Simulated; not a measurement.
# ScAlN2: a test of stability by relaxation

Aim: for ScAlN2, disturb the structure and relax it again.

Method: DFT PBE, scalar-relativistic, plane waves, PAW.

### Step 1. The system as given

The structure is tetragonal, space group I4_1/amd (No. 141). The conventional cell has a = 4.393 Å, b = 4.393 Å, c = 8.393 Å, α = 90.00°, β = 90.00°, γ = 90.00°. Sc (site symmetry -4m2) has 6 N at 2.20 Å in its first shell of neighbours. Al (site symmetry -4m2) has 6 N at 2.00 to 2.20 Å in its first shell of neighbours. Around N (site symmetry 2mm) lie 3 Al at 2.00 to 2.20 Å and 3 Sc at 2.20 Å.

Coordinates:

```cif
data_structure
_symmetry_space_group_name_H-M 'I4_1/amd:1'
_symmetry_Int_Tables_number 141
_cell_length_a 4.3935
_cell_length_b 4.3935
_cell_length_c 8.3933
_cell_angle_alpha 90.000
_cell_angle_beta 90.000
_cell_angle_gamma 90.000
_cell_volume 162.01
loop_
_atom_site_label
_atom_site_type_symbol
_atom_site_symmetry_multiplicity
_atom_site_Wyckoff_symbol
_atom_site_fract_x
_atom_site_fract_y
_atom_site_fract_z
_atom_site_occupancy
Sc1 Sc 4 a 0.00000 0.50000 0.25000 1
Al1 Al 4 b 0.50000 0.00000 0.25000 1
N1 N 8 e 0.50000 0.00000 0.48787 1
```

It goes back to an entry of the Materials Project, which need not be the stable form.

It is the result of an earlier relaxation at this level (volume 10.13 Å³/atom; gap on the mesh: 0.98 eV).

### Step 2. The reference cell

Reference values: F = -6894.0605 eV; pressure 0.00 GPa; largest force 0.000 eV/Å; gap on the mesh 0.98 eV. It was computed beforehand with the settings of the runs below.

### Step 3. Breaking the symmetry

All atoms moved at random, sigma 0.15 Å a component. Displacements in the unstrained cell, with the mean shift removed:

```tsv
atom	ux (Å)	uy (Å)	uz (Å)
Sc1	-0.034	0.065	-0.159
Sc2	0.027	0.010	0.115
Al3	-0.149	-0.004	0.257
Al4	-0.250	-0.258	-0.175
N5	0.307	-0.285	-0.192
N6	-0.177	0.043	0.129
N7	0.145	0.124	0.091
N8	0.130	0.304	-0.066
```

### Step 4. Single point of the disturbed structure

Input file input.yaml:

```yaml
crystal:
  lattice:
    - [-2.1967422769, 2.1967422769, 4.1966492994]
    - [2.1967422769, -2.1967422769, 4.1966492994]
    - [2.1967422769, 2.1967422769, -4.1966492994]
  atoms:
    - { symbol: Sc, position: [0.7459260533, 0.2234543899, 0.5071495519] }
    - { symbol: Sc, position: [0.0160179043, 0.0198834115, 0.0085100653] }
    - { symbol: Al, position: [0.2796919603, 0.7468314106, 0.4651752004] }
    - { symbol: Al, position: [0.4205496349, 0.4223235467, -0.1154567862] }
    - { symbol: "N", position: [0.4002461334, 1.0350035352, 0.5052085643] }
    - { symbol: "N", position: [0.2872807183, 0.237193353, -0.0304245489] }
    - { symbol: "N", position: [0.0510589069, 0.5558536169, 0.5610769738] }
    - { symbol: "N", position: [0.7992286886, 0.759456736, 0.0987609794] }
basis:
  ecutwfc: 420
kpoints:
  mp_grid: { grid: [8, 8, 8] }
hamiltonian:
  xc: pbe
scf:
  occupations: { method: gaussian, width: 0.05 }
output:
  forces: true
  stress: true
  eigenvalues: true
```

Started as:

```console
> dft run input.yaml --threads 2 --pin off --max-ram 5120MiB --backend cpu --events-out ev --progress --plain --runs-dir out
```

The log of the run, shortened:

```text
Warning: RAYON_NUM_THREADS=2 ignored (pool sized by the plan → 2); use --threads N
[...]
Pseudopotentials: kind: paw
Pseudopotential: Sc, paw, valence charge 11, recommended cutoff 420 eV (normal), Sc.paw
Pseudopotential: Al, paw, valence charge 3, recommended cutoff 420 eV (normal), Al.paw
Pseudopotential: N, paw, valence charge 5, recommended cutoff 420 eV (normal), N.paw
Functional definition: PBE
[...]
Crystal: 8 atoms, lattice volume = 81.007 Å³
Basis set: ecut = 420 eV, 1599 PW (Γ), exchange–correlation on 72×72×72 points (8 copies of the dense FFT grid, shifted against one another)
Bands: 32, of which v1, the nominal top of the filled ones, is band 24 counted from 1 (23 counted from 0)
Symmetry: 1 space group operations
Space group: P1 (ITA 1), of the structure as read, at distance tolerance 4.3e-5 Å
k-points: 260 of 512 (time reversal used)
[...]
SCF iter   1: F=—  HF=-6889.218922 eV  |F-HF|=—  |Δ(HF+E_count)|=         —  Δρ=6.98e-3  dr2=5.67e-2  ethr=1.77e-3  ⟨swp⟩=6.1  Hψ=37813  notcnv=0  defer=24
[...]
SCF iter   6: F=-6889.207637 eV  HF=-6889.207637 eV  |F-HF|=5.31e-9  |Δ(HF+E_count)|=   1.79e-7  Δρ=1.04e-5  dr2=5.58e-8  ethr=2.08e-10  ⟨swp⟩=6.0  Hψ=32931  notcnv=0
[...]
SCF converged after 6 iterations
Free energy (F): -6889.207637 eV
[...]
E sigma→0 (E₀):  -6889.207637 eV
Fermi energy:    12.117477 eV
[...]
--- Forces (eV/Å), atoms counted from 1 ---
  atom   1  Sc     0.10610046    -1.09118703     1.83694673
  atom   2  Sc    -0.56827122    -1.32759653    -1.03895618
  atom   3  Al    -0.31978591     0.36407461    -7.65918805
  atom   4  Al     5.88522344     0.73772478     4.69462471
  atom   5  N     -5.80097457     2.80665550     7.90710734
  atom   6  N      3.99244577     1.22132703    -4.56797354
  atom   7  N     -1.16493222    -0.27773448    -0.87005327
  atom   8  N     -2.12974053    -2.43331183    -0.30247439
[...]
--- Stress (GPa, compression-positive) ---
       25.462774       2.917437       1.487062
        2.917440      20.911151      -3.117528
        1.487066      -3.117534      30.431579
  P = ⅓ Tr σ = 25.6018 GPa (256.018 kbar)
--- Band table (eV; the first three rows and the last of 260) ---
[...]
```

Run time: 31 s. Hardware: 2 threads of Arm Neoverse V2, shared host; peak memory 0.74 GiB.

(Part 1 of 2 ends here.)
